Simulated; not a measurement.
**W2N3: Ti on a W site**

What does Ti on a W site do to the electrons of W2N3? The defect is relaxed in a supercell and its densities are compared with the perfect crystal's.

Program: an electronic-structure code. Level of theory: DFT PBE, scalar-relativistic, plane waves, PAW. These are calculated values, not measurements.

## 1. The structure to begin with

The structure is monoclinic, space group Cm (No. 8). Conventional cell: a = 5.003 Å, b = 8.612 Å, c = 5.353 Å, α = 90.00°, β = 108.35°, γ = 90.00°. W (site symmetry 1) has 6 N at 2.09 to 2.13 Å as nearest neighbours. W (site symmetry m) is surrounded by 6 N at 2.07 to 2.09 Å. Around W (site symmetry m) lie 6 N at 1.98 to 2.11 Å. Around N (site symmetry m) lie 4 W at 1.98 to 2.11 Å. N (site symmetry 1) is surrounded by 4 W at 2.01 to 2.13 Å. N (site symmetry 1) has 4 W at 2.09 to 2.11 Å as nearest neighbours. Around N (site symmetry m) lie 4 W at 2.09 to 2.11 Å.

As a file:

```cif
data_structure
_symmetry_space_group_name_H-M 'Cm'
_symmetry_Int_Tables_number 8
_cell_length_a 5.0034
_cell_length_b 8.6117
_cell_length_c 5.3525
_cell_angle_alpha 90.000
_cell_angle_beta 108.346
_cell_angle_gamma 90.000
_cell_volume 218.90
loop_
_atom_site_label
_atom_site_type_symbol
_atom_site_symmetry_multiplicity
_atom_site_Wyckoff_symbol
_atom_site_fract_x
_atom_site_fract_y
_atom_site_fract_z
_atom_site_occupancy
W1 W 4 b 0.66216 0.33147 0.99093 1
W2 W 2 a 0.67749 0.00000 0.01571 1
W3 W 2 a 0.49184 0.00000 0.47861 1
N1 N 2 a 0.09381 0.00000 0.25014 1
N2 N 4 b 0.57849 0.16650 0.25287 1
N3 N 4 b 0.42228 0.15815 0.74944 1
N4 N 2 a 0.90367 0.00000 0.74707 1
```

The runs take a perfect supercell of 60 atoms; the defect goes to fractional position (0.225, 0.444, 0.004).

## 2. The perfect supercell

Contents of input.yaml:

```yaml
crystal:
  lattice:
    - [7.505041, -4.30584, 0.0]
    - [0.0, 8.611679, 0.0]
    - [-3.369379, 0.0, 10.160965]
  atoms:
    - { symbol: W, position: [0.225229, 0.444081, 0.004536] }
    - { symbol: W, position: [0.225229, 0.444081, 0.504536] }
    - { symbol: W, position: [0.558562, 0.110748, 0.004536] }
    - { symbol: W, position: [0.558562, 0.110748, 0.504536] }
    - { symbol: W, position: [0.891895, 0.777415, 0.004536] }
    - { symbol: W, position: [0.891895, 0.777415, 0.504536] }
    - { symbol: W, position: [0.215009, 0.107505, 0.492143] }
    - { symbol: W, position: [0.215009, 0.107505, 0.992143] }
    - { symbol: W, position: [0.548343, 0.774171, 0.492143] }
    - { symbol: W, position: [0.548343, 0.774171, 0.992143] }
    - { symbol: W, position: [0.881676, 0.440838, 0.492143] }
    - { symbol: W, position: [0.881676, 0.440838, 0.992143] }
    - { symbol: W, position: [0.225229, 0.781148, 0.004536] }
    - { symbol: W, position: [0.225229, 0.781148, 0.504536] }
    - { symbol: W, position: [0.558562, 0.447814, 0.004536] }
    - { symbol: W, position: [0.558562, 0.447814, 0.504536] }
    - { symbol: W, position: [0.891895, 0.114481, 0.004536] }
    - { symbol: W, position: [0.891895, 0.114481, 0.504536] }
    - { symbol: W, position: [0.005441, 0.50272, 0.260696] }
    - { symbol: W, position: [0.005441, 0.50272, 0.760696] }
    - { symbol: W, position: [0.338774, 0.169387, 0.260696] }
    - { symbol: W, position: [0.338774, 0.169387, 0.760696] }
    - { symbol: W, position: [0.672107, 0.836054, 0.260696] }
    - { symbol: W, position: [0.672107, 0.836054, 0.760696] }
    - { symbol: "N", position: [0.270791, 0.635395, 0.374932] }
    - { symbol: "N", position: [0.270791, 0.635395, 0.874932] }
    - { symbol: "N", position: [0.604124, 0.302062, 0.374932] }
    - { symbol: "N", position: [0.604124, 0.302062, 0.874932] }
    - { symbol: "N", position: [0.937457, 0.968729, 0.374932] }
    - { symbol: "N", position: [0.937457, 0.968729, 0.874932] }
    - { symbol: "N", position: [0.28101, 0.307006, 0.373566] }
    - { symbol: "N", position: [0.28101, 0.307006, 0.873566] }
    - { symbol: "N", position: [0.614343, 0.973673, 0.373566] }
    - { symbol: "N", position: [0.614343, 0.973673, 0.873566] }
    - { symbol: "N", position: [0.947677, 0.640339, 0.373566] }
    - { symbol: "N", position: [0.947677, 0.640339, 0.873566] }
    - { symbol: "N", position: [0.28101, 0.974004, 0.373566] }
    - { symbol: "N", position: [0.28101, 0.974004, 0.873566] }
    - { symbol: "N", position: [0.614343, 0.640671, 0.373566] }
    - { symbol: "N", position: [0.614343, 0.640671, 0.873566] }
    - { symbol: "N", position: [0.947677, 0.307337, 0.373566] }
    - { symbol: "N", position: [0.947677, 0.307337, 0.873566] }
    - { symbol: "N", position: [0.051811, 0.684059, 0.125281] }
    - { symbol: "N", position: [0.051811, 0.684059, 0.625281] }
    - { symbol: "N", position: [0.385144, 0.350726, 0.125281] }
    - { symbol: "N", position: [0.385144, 0.350726, 0.625281] }
    - { symbol: "N", position: [0.718478, 0.017393, 0.125281] }
    - { symbol: "N", position: [0.718478, 0.017393, 0.625281] }
    - { symbol: "N", position: [0.064218, 0.032109, 0.126464] }
    - { symbol: "N", position: [0.064218, 0.032109, 0.626464] }
    - { symbol: "N", position: [0.397551, 0.698775, 0.126464] }
    - { symbol: "N", position: [0.397551, 0.698775, 0.626464] }
    - { symbol: "N", position: [0.730884, 0.365442, 0.126464] }
    - { symbol: "N", position: [0.730884, 0.365442, 0.626464] }
    - { symbol: "N", position: [0.051811, 0.367752, 0.125281] }
    - { symbol: "N", position: [0.051811, 0.367752, 0.625281] }
    - { symbol: "N", position: [0.385144, 0.034418, 0.125281] }
    - { symbol: "N", position: [0.385144, 0.034418, 0.625281] }
    - { symbol: "N", position: [0.718478, 0.701085, 0.125281] }
    - { symbol: "N", position: [0.718478, 0.701085, 0.625281] }
basis:
  ecutwfc: 420
  fft_grid_basis: typed
kpoints:
  mp_grid: { grid: [2, 2, 1] }
hamiltonian:
  xc: pbe
  pseudopotentials: { kind: paw }
scf:
  occupations: { method: gaussian, width: 0.05 }
output:
  forces: true
  stress: false
  eigenvalues: true
  bader: false
  write_density: true
  volumetric_format: npy
```

Started as:

```
> dft run input.yaml --threads 8 --pin off --max-ram 16384MiB --backend cpu --events-out ev --progress --plain --runs-dir out
```

Standard output, cut to the lines that bear on the results:

```text
Warning: the atoms were moved onto the symmetric positions of the space group found under crystal.symmetry.tolerance 1.0e-5 (fractional; no operation is sought that the atoms, as they stand in a round, miss by more than twice it, and no atom is moved by as much as it), and the run uses [...]
Warning: RAYON_NUM_THREADS=8 ignored (pool sized by the plan → 8); use --threads N
[...]
Pseudopotentials: kind: paw
Pseudopotential: W, paw, valence charge 14, recommended cutoff 420 eV (normal), W.paw
Pseudopotential: N, paw, valence charge 5, recommended cutoff 420 eV (normal), N.paw
Functional definition: PBE
[...]
Crystal: 60 atoms, lattice volume = 656.713 Å³
Basis set: ecut = 420 eV, 12829 PW (Γ), exchange–correlation on 120×120×144 points (8 copies of the dense FFT grid, shifted against one another)
[...]
SCF iter  11: F=-263086.502547 eV  HF=-263086.502547 eV  |F-HF|=6.98e-10  |Δ(HF+E_count)|=   1.03e-8  Δρ=1.30e-6  dr2=1.25e-8  ethr=1.94e-11  ⟨swp⟩=12.3  Hψ=3469  notcnv=0
[...]
SCF converged after 11 iterations
Free energy (F): -263086.502547 eV
[...]
E sigma→0 (E₀):  -263086.502544 eV
Entropy (-TS):   -0.000007 eV (-0.000 meV/atom)
Fermi energy:    16.770488 eV
[...]
--- Forces (eV/Å), atoms counted from 1 ---
  atom   1  W      0.03280236     0.02398866    -0.12880125
  atom   2  W      0.03280236     0.02398866    -0.12880125
  atom   3  W      0.03280236     0.02398866    -0.12880125
  atom   4  W      0.03280236     0.02398866    -0.12880125
  atom   5  W      0.03280236     0.02398866    -0.12880125
  atom   6  W      0.03280236     0.02398866    -0.12880125
  atom   7  W     -0.06624353     0.00000000    -0.14347571
  atom   8  W     -0.06624353     0.00000000    -0.14347571
[...]
--- Band table (eV) ---
[...]
```

It took 9.8 s on 8 threads of Arm Neoverse V1, shared host; peak memory 2.9 GiB.

## 3. Relaxing the defect cell


Contents of input.yaml:

```yaml
crystal:
  lattice:
    - [7.505041, -4.30584, 0.0]
    - [0.0, 8.611679, 0.0]
    - [-3.369379, 0.0, 10.160965]
  atoms:
    - { symbol: Ti, position: [0.2304444899, 0.4503185144, 0.0020890924], spin: 0.5 }
    - { symbol: W, position: [0.225229, 0.444081, 0.504536] }
    - { symbol: W, position: [0.558562, 0.110748, 0.004536] }
    - { symbol: W, position: [0.558562, 0.110748, 0.504536] }
    - { symbol: W, position: [0.891895, 0.777415, 0.004536] }
    - { symbol: W, position: [0.891895, 0.777415, 0.504536] }
    - { symbol: W, position: [0.215009, 0.107505, 0.492143] }
    - { symbol: W, position: [0.2104396744, 0.1113910538, 0.9882268915] }
    - { symbol: W, position: [0.548343, 0.774171, 0.492143] }
    - { symbol: W, position: [0.54900546, 0.7752655829, 0.9990231169] }
    - { symbol: W, position: [0.881676, 0.440838, 0.492143] }
    - { symbol: W, position: [0.8830261604, 0.4409365649, 0.9942724361] }
    - { symbol: W, position: [0.222575384, 0.7785754796, 0.0018471184] }
    - { symbol: W, position: [0.225229, 0.781148, 0.504536] }
    - { symbol: W, position: [0.5611994045, 0.4479952506, 0.0064124714] }
    - { symbol: W, position: [0.558562, 0.447814, 0.504536] }
    - { symbol: W, position: [0.8880061423, 0.1193539544, 0.0078888498] }
    - { symbol: W, position: [0.891895, 0.114481, 0.504536] }
    - { symbol: W, position: [0.005441, 0.50272, 0.260696] }
    - { symbol: W, position: [0.0037848994, 0.4992819731, 0.7584982276] }
    - { symbol: W, position: [0.338774, 0.169387, 0.260696] }
    - { symbol: W, position: [0.338774, 0.169387, 0.760696] }
    - { symbol: W, position: [0.672107, 0.836054, 0.260696] }
    - { symbol: W, position: [0.672107, 0.836054, 0.760696] }
    - { symbol: "N", position: [0.270791, 0.635395, 0.374932] }
    - { symbol: "N", position: [0.275735641, 0.6373421177, 0.8766645265], spin: 0.5 }
    - { symbol: "N", position: [0.604124, 0.302062, 0.374932] }
    - { symbol: "N", position: [0.604124, 0.302062, 0.874932] }
    - { symbol: "N", position: [0.937457, 0.968729, 0.374932] }
    - { symbol: "N", position: [0.937457, 0.968729, 0.874932] }
    - { symbol: "N", position: [0.28101, 0.307006, 0.373566] }
    - { symbol: "N", position: [0.2804945137, 0.3111864301, 0.8765637879], spin: 0.5 }
    - { symbol: "N", position: [0.614343, 0.973673, 0.373566] }
    - { symbol: "N", position: [0.614343, 0.973673, 0.873566] }
    - { symbol: "N", position: [0.947677, 0.640339, 0.373566] }
    - { symbol: "N", position: [0.947677, 0.640339, 0.873566] }
    - { symbol: "N", position: [0.28101, 0.974004, 0.373566] }
    - { symbol: "N", position: [0.28101, 0.974004, 0.873566] }
    - { symbol: "N", position: [0.614343, 0.640671, 0.373566] }
    - { symbol: "N", position: [0.614343, 0.640671, 0.873566] }
    - { symbol: "N", position: [0.947677, 0.307337, 0.373566] }
    - { symbol: "N", position: [0.942504305, 0.299905892, 0.8743324331], spin: 0.5 }
    - { symbol: "N", position: [0.051811, 0.684059, 0.125281] }
    - { symbol: "N", position: [0.051811, 0.684059, 0.625281] }
    - { symbol: "N", position: [0.3831604731, 0.3533411, 0.122439963], spin: 0.5 }
    - { symbol: "N", position: [0.385144, 0.350726, 0.625281] }
    - { symbol: "N", position: [0.718478, 0.017393, 0.125281] }
    - { symbol: "N", position: [0.718478, 0.017393, 0.625281] }
    - { symbol: "N", position: [0.064218, 0.032109, 0.126464] }
    - { symbol: "N", position: [0.064218, 0.032109, 0.626464] }
    - { symbol: "N", position: [0.3959249439, 0.696717589, 0.1272440302], spin: 0.5 }
    - { symbol: "N", position: [0.397551, 0.698775, 0.626464] }
    - { symbol: "N", position: [0.730884, 0.365442, 0.126464] }
    - { symbol: "N", position: [0.730884, 0.365442, 0.626464] }
    - { symbol: "N", position: [0.0562856027, 0.3662065522, 0.1279730826], spin: 0.5 }
    - { symbol: "N", position: [0.051811, 0.367752, 0.625281] }
    - { symbol: "N", position: [0.385144, 0.034418, 0.125281] }
    - { symbol: "N", position: [0.385144, 0.034418, 0.625281] }
    - { symbol: "N", position: [0.718478, 0.701085, 0.125281] }
    - { symbol: "N", position: [0.718478, 0.701085, 0.625281] }
magnetization:
  spin_polarized: true
basis:
  ecutwfc: 420
  fft_grid_basis: typed
kpoints:
  mp_grid: { grid: [2, 2, 1] }
hamiltonian:
  xc: pbe
  pseudopotentials: { kind: paw }
scf:
  occupations: { method: gaussian, width: 0.05 }
output:
  forces: true
  stress: false
  eigenvalues: false
  bader: false
  write_density: false
  volumetric_format: npy
  populations: true
relax:
  adjacent_minimum: "off"
  max_steps: 30
  f_tol: 0.05
```

Started as:

```
> dft run input.yaml --threads 8 --pin off --max-ram 16384MiB --backend cpu --events-out ev --progress --plain --runs-dir out
```

Standard output:

```text
settings of this run that can trade accuracy for cost: output.eigenvalues: false. Do not mix this run's numbers with those of runs without the same settings; the input reference describes each key
Warning: RAYON_NUM_THREADS=8 ignored (pool sized by the plan → 8); use --threads N
Engine: dft, aarch64-unknown-linux-gnu
Pseudopotentials: kind: paw
Pseudopotential: Ti, paw, valence charge 12, recommended cutoff 420 eV (normal), Ti.paw
Pseudopotential: W, paw, valence charge 14, recommended cutoff 420 eV (normal), W.paw
Pseudopotential: N, paw, valence charge 5, recommended cutoff 420 eV (normal), N.paw
Functional definition: PBE
  parameter kappa = 0.804
  parameter beta = 0.06672455060314922
  exchange = pbe_x(kappa = kappa, mu = beta*pi^2/3)
  correlation = pbe_c(beta = beta)
Crystal: 60 atoms, lattice volume = 656.713 Å³
Basis set: ecut = 420 eV, 12829 PW (Γ), exchange–correlation on 120×120×144 points (8 copies of the dense FFT grid, shifted against one another)
Bands: 319, of which v1, the nominal top of the filled ones, is band 257 counted from 1 (256 counted from 0)
Symmetry: 1 space group operations
Space group: P1 (ITA 1), of the structure as read, at distance tolerance 8.7e-5 Å
Magnetic group: BNS 1.1 (UNI 1), of the structure as read, at distance tolerance 8.7e-5 Å
k-points: 4
Non-local potential: Ti, projectors of the file, l = 0: 3, l = 1: 2, l = 2: 3, l = 3: 1
Non-local potential: W, projectors of the file, l = 0: 3, l = 1: 2, l = 2: 2, l = 3: 1
Non-local potential: N, projectors of the file, l = 0: 2, l = 1: 2, l = 2: 1
PAW form: soft (Blöchl's): semilocal exchange-correlation on the pseudo side does not see the compensation charge
PAW one-centre angular grid: Ti, 590 points (default); XC on 64 Gauss nodes
PAW one-centre angular grid: W, 590 points (default); XC on 64 Gauss nodes
PAW one-centre angular grid: N, 110 points (default); XC on 64 Gauss nodes
Initial density: superposition of atomic densities (chi_scale 0.1, normalization cell, long waves kept (reshape's long-wave potential 0.29 eV rms))
Starting moments: Σ|m| = 3.5 μB on 7 of 60 sites
Initial wavefunctions: pseudopotential atomic-orbital guess
Functional: x = pbe(κ = 0.804, μ = 0.2195149727645171), c = pbe(β = 0.06672455060314922)
SCF iter   1: F=—  HF=-255216.848034 eV  |F-HF|=—  |Δ(HF+E_count)|=         —  Δρ=7.92e-2 (↑7.59e-2 ↓7.92e-2)  dr2=2.12e2  dr2_m=4.91e-1  M=0.891 μB ∫|m|=1.277 μB  β_m=0.30  ethr=3.10e-3  ⟨swp⟩=6.0  Hψ=9282  notcnv=0  defer=262
Mixer restart at iter 1: flushing history
preconditioner: auto → Kerker (q_TF=auto, 2.619 Å⁻¹)  [metal: Δε(μ)=0.030 eV  Ē_g=10.734 eV  σ=0.050 eV  W_gap=0.33  n_scr=208 (ndim 8)  ℏωp=26.0 eV  f_vac=0.001  D(μ)=18.76/eV (n_scr^D=122)]
spin=Collinear: Kerker preconditioning applied to the charge; magnetization (m = ρ↑ − ρ↓) channel mixes plain (no charge-response kernel on spin).
SCF iter   2: F=—  HF=-255198.057773 eV  |F-HF|=—  |Δ(HF+E_count)|=    1.88e1  Δρ=4.22e-2 (↑3.79e-2 ↓4.22e-2)  dr2=6.85e1  dr2_m=3.13e-1  M=0.645 μB ∫|m|=1.050 μB  β_m=0.44  ethr=3.10e-3  ⟨swp⟩=3.0  Hψ=4293  notcnv=0  defer=446
SCF iter   3: F=—  HF=-255201.557701 eV  |F-HF|=—  |Δ(HF+E_count)|=    3.50e0  Δρ=1.78e-2 (↑1.51e-2 ↓1.78e-2)  dr2=1.75e1  dr2_m=7.97e-2  M=0.517 μB ∫|m|=0.718 μB  β_m=0.72  ethr=3.10e-3  ⟨swp⟩=3.8  Hψ=4391  notcnv=0  defer=433
SCF iter   4: F=—  HF=-255201.224148 eV  |F-HF|=—  |Δ(HF+E_count)|=   3.34e-1  Δρ=6.35e-3 (↑6.35e-3 ↓6.05e-3)  dr2=2.59e0  dr2_m=5.66e-3  M=0.346 μB ∫|m|=0.407 μB  β_m=0.78  ethr=3.10e-3  ⟨swp⟩=2.9  Hψ=3520  notcnv=0  defer=434
SCF iter   5: F=—  HF=-255201.156548 eV  |F-HF|=—  |Δ(HF+E_count)|=   6.76e-2  Δρ=2.91e-3 (↑2.91e-3 ↓2.76e-3)  dr2=4.16e-1  dr2_m=3.59e-4  M=0.278 μB ∫|m|=0.309 μB  β_m=0.89  ethr=5.04e-4  ⟨swp⟩=3.4  Hψ=4846  notcnv=0  defer=435
SCF iter   6: F=—  HF=-255201.307746 eV  |F-HF|=—  |Δ(HF+E_count)|=   1.51e-1  Δρ=1.26e-3 (↑1.26e-3 ↓1.25e-3)  dr2=8.95e-2  dr2_m=8.06e-5  M=0.233 μB ∫|m|=0.255 μB  β_m=0.94  ethr=8.10e-5  ⟨swp⟩=2.0  Hψ=3972  notcnv=0  defer=435
[... 147 lines left out ...]
    - { symbol: N, position: [0.94946863828385, 0.6404150681441072, 0.8758724370072172] }
    - { symbol: N, position: [0.2806172022326844, 0.9738633764500757, 0.37318432162947923] }
    - { symbol: N, position: [0.28059522005819554, 0.9727074206633975, 0.8735030639200192] }
    - { symbol: N, position: [0.6130331579775612, 0.6389689036525225, 0.3736379420534183] }
    - { symbol: N, position: [0.6130125966893178, 0.6392509394857262, 0.8736365262291467] }
    - { symbol: N, position: [0.946485239298992, 0.30474317555569574, 0.3743106659648395] }
    - { symbol: N, position: [0.9487760563735255, 0.3089943163271017, 0.8761187361978467] }
    - { symbol: N, position: [0.05082168740306439, 0.6814320285600616, 0.12437886465076017] }
    - { symbol: N, position: [0.051779941321145745, 0.6840835764398161, 0.6252098166554523] }
    - { symbol: N, position: [0.38682078224027483, 0.34802402795435716, 0.12470794523712639] }
    - { symbol: N, position: [0.3851639640561404, 0.35057196903425974, 0.6255569164280435] }
    - { symbol: N, position: [0.7188146309247114, 0.01810417110490548, 0.1248585098337196] }
    - { symbol: N, position: [0.7184057697418764, 0.017515705233683065, 0.6254914404162902] }
    - { symbol: N, position: [0.06381185679058314, 0.03268947254489296, 0.12606128107522677] }
    - { symbol: N, position: [0.06362170458516109, 0.031381603818621595, 0.6257459704815469] }
    - { symbol: N, position: [0.39802997841134563, 0.7040991465912356, 0.1244324770359409] }
    - { symbol: N, position: [0.39738092159719296, 0.6988868751422708, 0.6257434167075693] }
    - { symbol: N, position: [0.7280234860130076, 0.36469959343955627, 0.1263098062777592] }
    - { symbol: N, position: [0.7305096201681869, 0.3652237351131107, 0.6258155449360264] }
    - { symbol: N, position: [0.04378718410985189, 0.3670703225369956, 0.12348409899474412] }
    - { symbol: N, position: [0.052204612634621755, 0.3675712612454842, 0.6262608742674836] }
    - { symbol: N, position: [0.3860271737011809, 0.03466333222523409, 0.12470170000320432] }
    - { symbol: N, position: [0.385127304954875, 0.03381214217317721, 0.6246590759310422] }
    - { symbol: N, position: [0.7177372054380731, 0.7010444665709692, 0.1250029146343852] }
    - { symbol: N, position: [0.718667558300385, 0.7011858887941915, 0.6253942776057416] }
--- Löwdin populations: 60 sites ---
  site symbol       q [e]    m [muB]
     0     Ti     11.1700    -0.0001
     1      W     13.0008    -0.0000
     2      W     13.0061    -0.0000
     3      W     12.9928    -0.0000
     4      W     13.0051    -0.0000
     5      W     12.9934    -0.0000
     6      W     13.0313    -0.0000
     7      W     13.0196    -0.0000
     8      W     13.0337    -0.0000
     9      W     13.0208    -0.0000
    10      W     13.0310    -0.0000
    11      W     12.9807    -0.0000
    12      W     12.9405    -0.0001
    13      W     12.9958    -0.0000
    14      W     12.9873    -0.0000
    15      W     12.9962    -0.0000
    16      W     12.9908    -0.0000
    17      W     12.9964    -0.0000
    18      W     12.6092    -0.0000
    19      W     12.6127    -0.0000
    20      W     12.6091    -0.0000
    21      W     12.6117    -0.0000
    22      W     12.6094    -0.0000
    23      W     12.6183    -0.0000
    24      N      5.6158     0.0000
    25      N      5.6218    -0.0000
    26      N      5.6179    -0.0000
    27      N      5.6117    -0.0000
    28      N      5.6190    -0.0000
    29      N      5.6134    -0.0000
    30      N      5.6215    -0.0000
    31      N      5.6262    -0.0000
    32      N      5.6229    -0.0000
    33      N      5.6204    -0.0000
    34      N      5.6240    -0.0000
    35      N      5.6238    -0.0000
    36      N      5.6335    -0.0000
    37      N      5.6216     0.0000
    38      N      5.6256     0.0000
    39      N      5.6231    -0.0000
    40      N      5.6182    -0.0000
    41      N      5.6274    -0.0000
    42      N      5.6871    -0.0000
    43      N      5.6887    -0.0000
    44      N      5.6791     0.0000
    45      N      5.6775    -0.0000
    46      N      5.6757    -0.0000
    47      N      5.6791    -0.0000
    48      N      5.6854    -0.0000
    49      N      5.6837    -0.0000
    50      N      5.6896    -0.0000
    51      N      5.6842    -0.0000
    52      N      5.6839    -0.0000
    53      N      5.6948     0.0000
    54      N      5.6823    -0.0000
    55      N      5.6804    -0.0000
    56      N      5.6687    -0.0000
    57      N      5.6829    -0.0000
    58      N      5.6769    -0.0000
    59      N      5.6803    -0.0000
  spilling = 0.005193 (of n_electrons = 514.000000)
settings of this run that can trade accuracy for cost: output.eigenvalues: false. Do not mix this run's numbers with those of runs without the same settings; the input reference describes each key
```

It took 3.3 min on 8 threads of Arm Neoverse V1, shared host; peak memory 6.2 GiB.

```tsv
step	energy from step 1 (eV)	largest force component (eV/Å)
1	0.000	2.820
2	-0.553	0.876
3	-0.644	1.349
4	-0.769	0.241
5	-0.776	0.093
6	-0.778	0.032
```

(Part 1 of 3 ends here.)
